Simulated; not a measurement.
# Al3NiPt2: one candidate of a structure search, part 2 of 2

Where does this trial cell of Al3NiPt2 go when cell and atoms are let free?

DFT PBE, scalar-relativistic, plane waves, PAW. Earlier steps stand in the parts before.

### Step 4. Full relaxation

The end of the coarse run is made exact in the group found at a tolerance of 0.06 Å and reduced to its primitive cell. The moments had died out, so spin is switched off.

File input.yaml:

```yaml
crystal:
  lattice:
    - [2.9606695063, 0.0, 0.0]
    - [0.0, 2.9606695063, 0.0]
    - [0.0, 0.0, 9.5188048945]
  atoms:
    - { symbol: Al, position: [0.0, 0.0, 0.0] }
    - { symbol: Al, position: [0.0, 0.0, 0.3510707188] }
    - { symbol: Al, position: [0.0, 0.0, 0.6489292812] }
    - { symbol: Ni, position: [0.5, 0.5, 0.5] }
    - { symbol: Pt, position: [0.5, 0.5, 0.1779640882] }
    - { symbol: Pt, position: [0.5, 0.5, 0.8220359118] }
basis:
  ecutwfc: 420
kpoints:
  mp_grid: { grid: [12, 12, 4] }
hamiltonian:
  xc: pbe
scf:
  occupations: { method: gaussian, width: 0.1 }
output:
  forces: true
  stress: true
  eigenvalues: true
  write_density: true
  write_potential: true
  elf: true
  volumetric_format: npy
relax:
  adjacent_minimum: "off"
  f_tol: 0.01
  max_steps: 80
  cell: { stress_tol: 0.05 }
```

Command:

```sh
$ dft run input.yaml --threads 1 --pin off --max-ram 2560MiB --backend cpu --events-out ev --progress --plain --runs-dir out
```

The log of the run:

```text
Warning: RAYON_NUM_THREADS=1 ignored (pool sized by the plan → 1); use --threads N
Engine: dft, x86_64-unknown-linux-gnu
Pseudopotentials: kind: paw
Pseudopotential: Al, paw, valence charge 3, recommended cutoff 420 eV (normal), Al.paw
Pseudopotential: Ni, paw, valence charge 18, recommended cutoff 420 eV (normal), Ni.paw
Pseudopotential: Pt, paw, valence charge 18, recommended cutoff 420 eV (normal), Pt.paw
Functional definition: PBE
  parameter kappa = 0.804
  parameter beta = 0.06672455060314922
  exchange = pbe_x(kappa = kappa, mu = beta*pi^2/3)
  correlation = pbe_c(beta = beta)
Crystal: 6 atoms, lattice volume = 83.438 Å³
Basis set: ecut = 420 eV, 1587 PW (Γ), exchange–correlation on 40×40×128 points (8 copies of the dense FFT grid, shifted against one another)
Bands: 38, of which v1, the nominal top of the filled ones, is band 32 counted from 1 (31 counted from 0)
Symmetry: 16 space group operations
Space group: P4/mmm (ITA 123), of the structure as read, at distance tolerance 4.4e-5 Å
k-points: 84 of 576
Non-local potential: Al, projectors of the file, l = 0: 2, l = 1: 2, l = 2: 1
Non-local potential: Ni, projectors of the file, l = 0: 3, l = 1: 2, l = 2: 3, l = 3: 1
Non-local potential: Pt, projectors of the file, l = 0: 3, l = 1: 2, l = 2: 2, l = 3: 1
PAW form: soft (Blöchl's): semilocal exchange-correlation on the pseudo side does not see the compensation charge
PAW one-centre angular grid: Al, 110 points (default); XC on 64 Gauss nodes
PAW one-centre angular grid: Ni, 590 points (default); XC on 64 Gauss nodes
PAW one-centre angular grid: Pt, 590 points (default); XC on 64 Gauss nodes
Initial density: superposition of atomic densities (neutral atoms: chi_scale 0, normalization atom), corrected by the library's trained network
Initial wavefunctions: pseudopotential atomic-orbital guess
Functional: x = pbe(κ = 0.804, μ = 0.2195149727645171), c = pbe(β = 0.06672455060314922)
SCF iter   1: F=—  HF=-32503.212368 eV  |F-HF|=—  |Δ(HF+E_count)|=         —  Δρ=3.29e-3  dr2=2.88e-2  ethr=1.77e-3  ⟨swp⟩=7.0  Hψ=13217  notcnv=0  defer=1
preconditioner: auto → Kerker (q_TF=auto, 2.603 Å⁻¹)  [metal: Δε(μ)=0.015 eV  Ē_g=7.308 eV  σ=0.100 eV  W_gap=0.09  n_scr=26 (ndim 8)  ℏωp=25.4 eV  f_vac=0.000  D(μ)=2.03/eV (n_scr^D=6)]
SCF iter   2: F=—  HF=-32503.211925 eV  |F-HF|=—  |Δ(HF+E_count)|=   4.43e-4  Δρ=1.46e-3  dr2=1.28e-2  ethr=4.56e-5  ⟨swp⟩=1.3  Hψ=3916  notcnv=0  defer=1
SCF iter   3: F=—  HF=-32503.211218 eV  |F-HF|=—  |Δ(HF+E_count)|=   7.07e-4  Δρ=1.29e-3  dr2=2.86e-3  ethr=2.03e-5  ⟨swp⟩=1.2  Hψ=3121  notcnv=0  defer=1
SCF iter   4: F=—  HF=-32503.210969 eV  |F-HF|=—  |Δ(HF+E_count)|=   2.49e-4  Δρ=3.10e-4  dr2=5.79e-5  ethr=4.54e-6  ⟨swp⟩=1.3  Hψ=3139  notcnv=0  defer=1
SCF iter   5: F=—  HF=-32503.210973 eV  |F-HF|=—  |Δ(HF+E_count)|=   4.54e-6  Δρ=7.04e-5  dr2=1.11e-5  ethr=9.19e-8  ⟨swp⟩=2.0  Hψ=5326  notcnv=0  defer=1
SCF iter   6: F=—  HF=-32503.210972 eV  |F-HF|=—  |Δ(HF+E_count)|=   8.79e-7  Δρ=2.17e-5  dr2=5.16e-7  ethr=1.77e-8  ⟨swp⟩=1.2  Hψ=3227  notcnv=0  defer=1
SCF iter   7: F=-32503.210972 eV  HF=-32503.210972 eV  |F-HF|=1.10e-8  |Δ(HF+E_count)|=   6.06e-8  Δρ=4.03e-6  dr2=1.87e-8  ethr=1.59e-10  ⟨swp⟩=11.2  Hψ=21847  notcnv=0
SCF 1 converged in 7 iterations: F = -32503.210972 eV  dr2 = 1.87e-8
relax step   1: F+E_penalty+E_count = -32503.21097242 eV  Δ(F+E_penalty+E_count) = +0.000e0 eV  max|allowed force component| = 1.001e-1 eV/Å  Δτ_max = 0.0000 Å  P = -0.299 GPa  Ω = 83.438 Å³  (7 SCF iters, dr2 threshold 1.00e-7 eV, accepted)
Crystal: 6 atoms, lattice volume = 83.264 Å³
Basis set: ecut = 420 eV, 1579 PW (Γ), exchange–correlation on 40×40×128 points (8 copies of the dense FFT grid, shifted against one another)
Initial density: handed on by an earlier stage of this run
Initial wavefunctions: those handed on with the density
iter 1 solved again at ethr=2.97e-5 eV; its pass at ethr=3.10e-3 eV (dr2=1.87e-2 eV) is discarded
SCF iter   1: F=—  HF=-32503.217138 eV  |F-HF|=—  |Δ(HF+E_count)|=         —  Δρ=3.14e-3  dr2=1.82e-2  ethr=2.97e-5  ⟨swp⟩=1.3  Hψ=15318  notcnv=0
preconditioner: auto → Kerker (q_TF=auto, 2.604 Å⁻¹)  [metal: Δε(μ)=0.025 eV  Ē_g=7.330 eV  σ=0.100 eV  W_gap=0.14  n_scr=26 (ndim 8)  ℏωp=25.4 eV  f_vac=0.000  D(μ)=2.05/eV (n_scr^D=6)]
SCF iter   2: F=—  HF=-32503.216341 eV  |F-HF|=—  |Δ(HF+E_count)|=   7.97e-4  Δρ=1.30e-3  dr2=5.77e-3  ethr=2.88e-5  ⟨swp⟩=1.0  Hψ=3192  notcnv=0
SCF iter   3: F=—  HF=-32503.215915 eV  |F-HF|=—  |Δ(HF+E_count)|=   4.25e-4  Δρ=7.01e-4  dr2=1.02e-3  ethr=9.16e-6  ⟨swp⟩=1.0  Hψ=3192  notcnv=0
SCF iter   4: F=—  HF=-32503.215847 eV  |F-HF|=—  |Δ(HF+E_count)|=   6.86e-5  Δρ=2.04e-4  dr2=5.59e-5  ethr=1.61e-6  ⟨swp⟩=1.2  Hψ=3221  notcnv=0
SCF iter   5: F=—  HF=-32503.215817 eV  |F-HF|=—  |Δ(HF+E_count)|=   3.03e-5  Δρ=8.81e-5  dr2=7.79e-6  ethr=8.87e-8  ⟨swp⟩=2.0  Hψ=5175  notcnv=0
SCF iter   6: F=-32503.215816 eV  HF=-32503.215816 eV  |F-HF|=4.38e-7  |Δ(HF+E_count)|=   6.12e-7  Δρ=1.48e-5  dr2=5.02e-7  ethr=9.52e-10  ⟨swp⟩=8.4  Hψ=23798  notcnv=0
SCF 2 converged in 6 iterations: F = -32503.215816 eV  dr2 = 5.02e-7
relax step   2: F+E_penalty+E_count = -32503.21581554 eV  Δ(F+E_penalty+E_count) = -4.843e-3 eV  max|allowed force component| = 2.706e-2 eV/Å  Δτ_max = 0.0109 Å  P = +0.054 GPa  Ω = 83.264 Å³  energy of the carried Pulay correction = +7.370e-5 eV  (6 SCF iters, dr2 threshold 6.00e-7 eV, accepted)
Crystal: 6 atoms, lattice volume = 83.295 Å³
Basis set: ecut = 420 eV, 1567 PW (Γ), exchange–correlation on 40×40×128 points (8 copies of the dense FFT grid, shifted against one another)
iter 1 solved again at ethr=3.20e-5 eV; its pass at ethr=3.10e-3 eV (dr2=2.01e-2 eV) is discarded
SCF iter   1: F=—  HF=-32503.223296 eV  |F-HF|=—  |Δ(HF+E_count)|=         —  Δρ=4.45e-3  dr2=1.99e-2  ethr=3.20e-5  ⟨swp⟩=2.0  Hψ=15950  notcnv=0
preconditioner: auto → Kerker (q_TF=auto, 2.604 Å⁻¹)  [metal: Δε(μ)=0.038 eV  Ē_g=7.316 eV  σ=0.100 eV  W_gap=0.21  n_scr=26 (ndim 8)  ℏωp=25.4 eV  f_vac=0.000  D(μ)=2.02/eV (n_scr^D=6)]
SCF iter   2: F=—  HF=-32503.222057 eV  |F-HF|=—  |Δ(HF+E_count)|=   1.24e-3  Δρ=1.99e-3  dr2=5.91e-3  ethr=3.16e-5  ⟨swp⟩=1.0  Hψ=3192  notcnv=0
SCF iter   3: F=—  HF=-32503.221527 eV  |F-HF|=—  |Δ(HF+E_count)|=   5.30e-4  Δρ=8.70e-4  dr2=1.25e-3  ethr=9.38e-6  ⟨swp⟩=1.2  Hψ=3233  notcnv=0
SCF iter   4: F=—  HF=-32503.221461 eV  |F-HF|=—  |Δ(HF+E_count)|=   6.60e-5  Δρ=1.99e-4  dr2=1.10e-4  ethr=1.98e-6  ⟨swp⟩=1.7  Hψ=3688  notcnv=0
SCF iter   5: F=—  HF=-32503.221354 eV  |F-HF|=—  |Δ(HF+E_count)|=   1.07e-4  Δρ=8.47e-5  dr2=1.27e-5  ethr=1.74e-7  ⟨swp⟩=1.9  Hψ=4655  notcnv=0
SCF iter   6: F=—  HF=-32503.221353 eV  |F-HF|=—  |Δ(HF+E_count)|=   9.30e-7  Δρ=1.65e-5  dr2=7.66e-7  ethr=2.02e-8  ⟨swp⟩=1.7  Hψ=4110  notcnv=0
SCF iter   7: F=-32503.221353 eV  HF=-32503.221353 eV  |F-HF|=1.11e-8  |Δ(HF+E_count)|=   7.88e-8  Δρ=3.32e-6  dr2=8.92e-9  ethr=9.52e-10  ⟨swp⟩=10.1  Hψ=23615  notcnv=0
SCF 3 converged in 7 iterations: F = -32503.221353 eV  dr2 = 8.92e-9
relax step   3: F+E_penalty+E_count = -32503.22135318 eV  Δ(F+E_penalty+E_count) = -5.538e-3 eV  max|allowed force component| = 1.145e-1 eV/Å  Δτ_max = 0.0070 Å  P = -0.023 GPa  Ω = 83.295 Å³  energy of the carried Pulay correction = +6.063e-5 eV  (7 SCF iters, dr2 threshold 6.00e-7 eV, accepted)
[... from here on, the SCF cycles and remarks between the steps are left out ...]
relax step   4: F+E_penalty+E_count = -32503.21512651 eV  Δ(F+E_penalty+E_count) = +6.227e-3 eV  max|allowed force component| = 2.016e-1 eV/Å  Δτ_max = 0.0329 Å  P = +1.826 GPa  Ω = 82.550 Å³  energy of the carried Pulay correction = +3.785e-4 eV  (8 SCF iters, dr2 threshold 6.00e-7 eV, rejected (line search))
relax step   5: F+E_penalty+E_count = -32503.22548371 eV  Δ(F+E_penalty+E_count) = -4.131e-3 eV  max|allowed force component| = 7.902e-2 eV/Å  Δτ_max = 0.0227 Å  P = -0.059 GPa  Ω = 83.376 Å³  energy of the carried Pulay correction = +2.605e-5 eV  (11 SCF iters, accepted)
relax step   6: F+E_penalty+E_count = -32503.22602544 eV  Δ(F+E_penalty+E_count) = -5.417e-4 eV  max|allowed force component| = 2.358e-2 eV/Å  Δτ_max = 0.0038 Å  P = +0.194 GPa  Ω = 83.272 Å³  energy of the carried Pulay correction = +7.027e-5 eV  (6 SCF iters, dr2 threshold 3.90e-7 eV, accepted)
relax step   7: F+E_penalty+E_count = -32503.22618118 eV  Δ(F+E_penalty+E_count) = -1.557e-4 eV  max|allowed force component| = 3.147e-3 eV/Å  Δτ_max = 0.0037 Å  P = -0.044 GPa  Ω = 83.389 Å³  energy of the carried Pulay correction = +2.047e-5 eV  (6 SCF iters, dr2 threshold 1.34e-7 eV, accepted)
relax step   8: F+E_penalty+E_count = -32503.22629912 eV  Δ(F+E_penalty+E_count) = -1.179e-4 eV  max|allowed force component| = 9.329e-3 eV/Å  Δτ_max = 0.0029 Å  P = -0.020 GPa  Ω = 83.377 Å³  energy of the carried Pulay correction = +2.569e-5 eV  (7 SCF iters, dr2 threshold 1.11e-8 eV, accepted)
relax step   9: F+E_penalty+E_count = -32503.22042771 eV  Δ(F+E_penalty+E_count) = +5.871e-3 eV  max|allowed force component| = 6.142e-2 eV/Å  Δτ_max = 0.0207 Å  P = +0.157 GPa  Ω = 83.264 Å³  energy of the carried Pulay correction = +7.357e-5 eV  (10 SCF iters, rejected (line search))
relax step  10: F+E_penalty+E_count = -32503.22637360 eV  Δ(F+E_penalty+E_count) = -7.448e-5 eV  max|allowed force component| = 7.696e-3 eV/Å  Δτ_max = 0.0014 Å  P = +0.007 GPa  Ω = 83.360 Å³  energy of the carried Pulay correction = +3.303e-5 eV  (10 SCF iters, accepted)
relax step  11: F+E_penalty+E_count = -32503.22638542 eV  Δ(F+E_penalty+E_count) = -1.182e-5 eV  max|allowed force component| = 4.139e-3 eV/Å  Δτ_max = 0.0015 Å  P = +0.010 GPa  Ω = 83.353 Å³  energy of the carried Pulay correction = +3.599e-5 eV  (8 SCF iters, accepted)
Basis set: ecut = 420 eV, 1583 PW (Γ), exchange–correlation on 48×48×128 points (8 copies of the dense FFT grid, shifted against one another)
Initial wavefunctions: pseudopotential atomic-orbital guess (no wavefunctions were taken with the density)
iter 1 solved again at ethr=1.41e-7 eV; its pass at ethr=3.10e-3 eV (dr2=8.86e-5 eV) is discarded
SCF iter   1: F=—  HF=-32503.226389 eV  |F-HF|=—  |Δ(HF+E_count)|=         —  Δρ=3.02e-4  dr2=2.23e-6  ethr=1.41e-7  ⟨swp⟩=3.0  Hψ=21461  notcnv=0
SCF iter   2: F=—  HF=-32503.226483 eV  |F-HF|=—  |Δ(HF+E_count)|=   9.36e-5  Δρ=1.54e-4  dr2=6.60e-7  ethr=3.54e-9  ⟨swp⟩=2.2  Hψ=5001  notcnv=0
SCF iter   3: F=—  HF=-32503.226520 eV  |F-HF|=—  |Δ(HF+E_count)|=   3.77e-5  Δρ=9.13e-6  dr2=3.25e-8  ethr=1.05e-9  ⟨swp⟩=2.3  Hψ=5526  notcnv=0
SCF iter   4: F=—  HF=-32503.226520 eV  |F-HF|=—  |Δ(HF+E_count)|=   3.34e-8  Δρ=2.35e-6  dr2=1.57e-9  ethr=5.16e-11  ⟨swp⟩=2.0  Hψ=3727  notcnv=0
SCF iter   5: F=—  HF=-32503.226520 eV  |F-HF|=—  |Δ(HF+E_count)|=   4.32e-9  Δρ=9.05e-7  dr2=6.11e-10  ethr=2.49e-12  ⟨swp⟩=2.5  Hψ=5848  notcnv=0
SCF iter   6: F=-32503.226520 eV  HF=-32503.226520 eV  |F-HF|=1.46e-11  |Δ(HF+E_count)|=  9.46e-11  Δρ=7.68e-8  dr2=5.44e-12  ethr=1.00e-12  ⟨swp⟩=4.1  Hψ=14903  notcnv=0
SCF 12 converged in 6 iterations: F = -32503.226520 eV  dr2 = 5.44e-12
relax step  12: F+E_penalty+E_count = -32503.22652041 eV  Δ(F+E_penalty+E_count) = -1.350e-4 eV  max|allowed force component| = 4.125e-3 eV/Å  Δτ_max = 0.0000 Å  P = +0.010 GPa  Ω = 83.353 Å³  stress off target by 2.92e-2 GPa  SCF on the basis re-selected at this cell (its energy is not comparable with the rows above)  (6 SCF iters)
basis re-selected at this cell: Δ(F+E_penalty+E_count) = -1.350e-4 eV, ΔP = +0.001 GPa vs the last step (what re-selecting the basis moved, of the pressure what is left beyond the Pulay correction that the steps carried, after the strain that the cell walked since its last selection, with what the two solves' SCF thresholds leave and, on support functions, any second-order correction that the steps lacked; it is no measure of the basis error at this ecutwfc). The dense FFT grid was sized anew with the basis: this SCF ran on 24×24×64 points, the steps before it on 20×20×64, so part of this shift can come from that change (see relax.cell in the input reference). This SCF's stress stands 2.92e-2 GPa from its target on what of the cell is left free (relax.cell.stress_tol is 5.00e-2 GPa) and its largest allowed force component is 4.12e-3 eV/Å (relax.f_tol is 1.00e-2 eV/Å): within both
SCF converged after 6 iterations
Free energy (F): -32503.226520 eV
Harris-Foulkes:  -32503.226520 eV  (|F-HF|=1.46e-11)
Internal energy: -32503.216429 eV  (E = F + TS)
E sigma→0 (E₀):  -32503.221475 eV
Entropy (-TS):   -0.010092 eV (-1.682 meV/atom)
Fermi energy:    16.040738 eV
--- Per-component energies (eV) ---
  E_band       = -770.681662
  E_kinetic    = 1639.577431
  E_local      = -8846.819789  (includes V_loc(G=0)·N_el)
  E_nonlocal   = 1065.786855
  E_hartree    = 3650.971783
  E_xc         = -732.835443
  E_vxc        = -809.006569  (∫ρ·V_xc dr)
  E_paw        = -21944.220487  (= ΣΔE_a)
  E_vpaw       = -1122.164073  (= ΣTr[D̂ρ^β])
  E_aug_tail   = 0.000921  (compensation charges beyond the density's cutoff)
  E_ewald      = -7335.677701
  E_smearing   = -0.010092  (= −TS)
  E_closure    = -0.000000  (closes the sum)
  Σ components = -32503.226520   (vs F -32503.226520, Δ=0.00e0)
--- Forces (eV/Å), atoms counted from 1 ---
  atom   1  Al     0.00000000    -0.00000000     0.00000000
  atom   2  Al    -0.00000000     0.00000000     0.00412475
  atom   3  Al     0.00000000     0.00000000    -0.00412475
  atom   4  Ni     0.00000000     0.00000000     0.00000000
  atom   5  Pt    -0.00000000     0.00000000    -0.00406614
  atom   6  Pt     0.00000000     0.00000000     0.00406614
  max |Σ_I F_I| component: 1.08e-19 eV/Å
--- Stress (GPa, compression-positive) ---
        0.029163      -0.000000       0.000000
       -0.000000       0.029163       0.000000
        0.000000       0.000000      -0.026885
  P = ⅓ Tr σ = 0.0105 GPa (0.105 kbar)
--- Band table (eV; the first three rows and the last of 84) ---
  k-point 0: bands = ["-87.1962", "-82.8976", "-82.8970", "-47.6272", "-47.6272", "-47.5659", "-37.1737", "-37.1481", "-37.1058", "-37.1058", "-37.1039", "-37.1039", "4.5611", "6.3240", "6.7102", "10.1621", "10.2555", "10.4048", "10.6508", "12.0432", "12.3800", "12.3800", "12.8655", "12.8655", "13.2071", "13.6062", "13.6796", "14.2797", "14.2797", "14.4539", "15.3520", "15.6845", "20.2404", "20.3988", "20.3988", "22.5949", "22.9974", "22.9974"]
  k-point 1: bands = ["-87.1962", "-82.8976", "-82.8970", "-47.6272", "-47.6272", "-47.5659", "-37.1737", "-37.1481", "-37.1058", "-37.1058", "-37.1039", "-37.1039", "4.6734", "5.7124", "7.4744", "9.6203", "10.4090", "10.4112", "10.6456", "12.0490", "12.3574", "12.3574", "12.9077", "12.9077", "13.2089", "13.6075", "13.6781", "14.2517", "14.2517", "14.4541", "15.1858", "16.3476", "19.4862", "20.5995", "20.5995", "22.0293", "22.0293", "22.6110"]
  k-point 2: bands = ["-87.1962", "-82.8976", "-82.8970", "-47.6272", "-47.6272", "-47.5659", "-37.1737", "-37.1482", "-37.1058", "-37.1058", "-37.1039", "-37.1039", "4.8861", "5.2784", "8.2049", "8.9643", "10.4134", "10.4489", "10.6402", "12.0506", "12.3374", "12.3374", "12.9482", "12.9482", "13.2106", "13.6088", "13.6766", "14.2228", "14.2228", "14.4542", "15.1365", "17.1884", "18.5083", "21.0707", "21.0707", "21.2815", "21.2815", "22.6295"]
  k-point 83: bands = ["-87.1949", "-82.8914", "-82.8908", "-47.6388", "-47.6388", "-47.5639", "-37.1958", "-37.1958", "-37.1936", "-37.1936", "-37.1550", "-37.1307", "8.6605", "9.0881", "9.8954", "9.8954", "10.8730", "10.8730", "11.2952", "11.3041", "12.2990", "12.5929", "12.5929", "14.3887", "14.3887", "14.8345", "14.8553", "14.9268", "14.9369", "14.9560", "14.9560", "17.2268", "17.2461", "17.6295", "17.8587", "17.8668", "17.8987", "17.8987"]
--- Relaxed structure (11 steps of the walk, 9 accepted, 1 SCFs on fresh bases) ---
  F+E_penalty+E_count = -32503.22652041 eV   max|allowed force component| = 4.125e-3 eV/Å   (the final SCF, on the basis selected at the relaxed cell)
  cell:  # Å, volume = 83.3529 Å³
    - [3.0179286946916317, 7.849772608006157e-34, 0.0]
    - [3.935080813883606e-34, 3.0179286946916317, 0.0]
    - [0.0, 0.0, 9.151716090593858]
  atoms:
    - { symbol: Al, position: [-3.7596725388296726e-35, -7.345178326705389e-37, 1.328845951341315e-20] }
    - { symbol: Al, position: [-2.692437979792694e-35, -7.325326493389974e-36, 0.3494685195884079] }
    - { symbol: Al, position: [-3.200644912667445e-35, -7.452378226608661e-36, 0.6505314804115923] }
    - { symbol: Ni, position: [0.49999999999999994, 0.49999999999999994, 0.5] }
    - { symbol: Pt, position: [0.49999999999999994, 0.49999999999999994, 0.17484057954747806] }
    - { symbol: Pt, position: [0.49999999999999994, 0.49999999999999994, 0.8251594204525222] }
```

It took 7.4 min on 1 thread of Intel Xeon at 2.50GHz (Skylake/Cascade Lake), shared host; peak memory 0.53 GiB.

Step by step:

```
step  energy from step 1 (eV/cell)  largest force component (eV/Å)  pressure (GPa)  volume (Å³)
   1                        0.0000                          0.1001           -0.30        83.44
   2                       -0.0048                          0.0271            0.05        83.26
   3                       -0.0104                          0.1145           -0.02        83.29
   4                       -0.0042                          0.2016            1.83        82.55
   5                       -0.0145                          0.0790           -0.06        83.38
   6                       -0.0151                          0.0236            0.19        83.27
   7                       -0.0152                          0.0031           -0.04        83.39
   8                       -0.0153                          0.0093           -0.02        83.38
   9                       -0.0095                          0.0614            0.16        83.26
  10                       -0.0154                          0.0077            0.01        83.36
  11                       -0.0154                          0.0041            0.01        83.35
  12                       -0.0155                          0.0041            0.01        83.35
```

Step 1 is the start. Step 12 repeats the geometry before it on a plane-wave basis chosen anew for that cell, so its energy need not be comparable with the rows above. Steps 4, 9 were tried and not accepted.

|  | before | after | change |
| --- | --- | --- | --- |
| a (Å) | 2.961 | 3.018 | +1.9 % |
| b (Å) | 2.961 | 3.018 | +1.9 % |
| c (Å) | 9.519 | 9.152 | -3.9 % |
| volume (Å³/atom) | 13.91 | 13.89 | -0.1 % |
| shortest distance (Å) | 2.528 | 2.540 | +0.5 % |
| space group (0.01 Å) | P4/mmm | P4/mmm | same |

Forces and stress were held to the start's 16 operations: a distortion of lower symmetry was not tested.

Density in a lattice plane of the grid's cell (edges 3.02 and 9.15 Å, at 0.500 of the third edge), which holds Ni and Pt.

Ten even steps from ' ' (0.18 e/Å³) to '@' (60.75 e/Å³):
```
                
                
      ......    
      ......    
                
                
                
                
        ..      
      ::@@::    
        ..      
                
                
                
                
      ......    
      ......    
                
                
                
```
Columns run along the first of these edges and rows up along the second, over one cell in 8 and 20 even steps from the bottom left corner. Atoms in the plane (fractional): Ni at (0.50, 0.50), Pt at (0.50, 0.17), Pt at (0.50, 0.83).

ELF in the same plane.

Values, 12 rows by 6 columns:
```
0.34 0.32 0.35 0.46 0.35 0.32
0.26 0.32 0.64 0.67 0.64 0.32
0.31 0.29 0.43 0.56 0.43 0.29
0.38 0.38 0.32 0.28 0.32 0.38
0.41 0.29 0.19 0.22 0.19 0.29
0.32 0.18 0.37 0.73 0.37 0.18
0.41 0.29 0.19 0.22 0.19 0.29
0.38 0.38 0.32 0.28 0.32 0.38
0.31 0.29 0.43 0.56 0.43 0.29
0.26 0.32 0.64 0.67 0.64 0.32
0.34 0.32 0.35 0.46 0.35 0.32
0.34 0.35 0.28 0.23 0.28 0.35
```
Columns run along the first of these edges and rows up along the second, over one cell in 6 and 12 even steps from the bottom left corner. Atoms in the plane (fractional): Ni at (0.50, 0.50), Pt at (0.50, 0.17), Pt at (0.50, 0.83).

Both are smooth fields of the valence electrons: close to the nuclei they are not physical.

The highest ELF values outside the cores: 0.58 on the Al–Al line, 1.4 Å from Al; 0.54 on the Al–Pt line, 1.0 Å from Al.

### Step 5. Results

What follows sums up all 2 parts. Changes of volume or cell count from the first structure of part 1.

| quantity | value |
| --- | --- |
| symmetry at the end (tolerance 0.05 Å) | space group P4/mmm (No. 123) |
| conventional cell | a = 3.018 Å, b = 3.018 Å, c = 9.152 Å, α = 90.00°, β = 90.00°, γ = 90.00° |
| volume | 13.89 Å³/atom |
| energy over the elements | -0.83 eV/atom |
| gap on the mesh | none (metal) |

What this shows: The symmetry goes from space group Cmmm (No. 65) to space group P4/mmm (No. 123), and the volume per atom shrinks by 6.5 % from the first guess. A negative formation energy is needed for stability but isn't enough; other structures and compounds were not set against it here. No finished test with a distortion of lower symmetry is shown, so the end may be a saddle point. Spin-orbit coupling is left out for Pt. A spin-polarised run here lost its starting moments, which speaks against magnetism, though one start doesn't rule it out. Other magnetic orders were not searched.
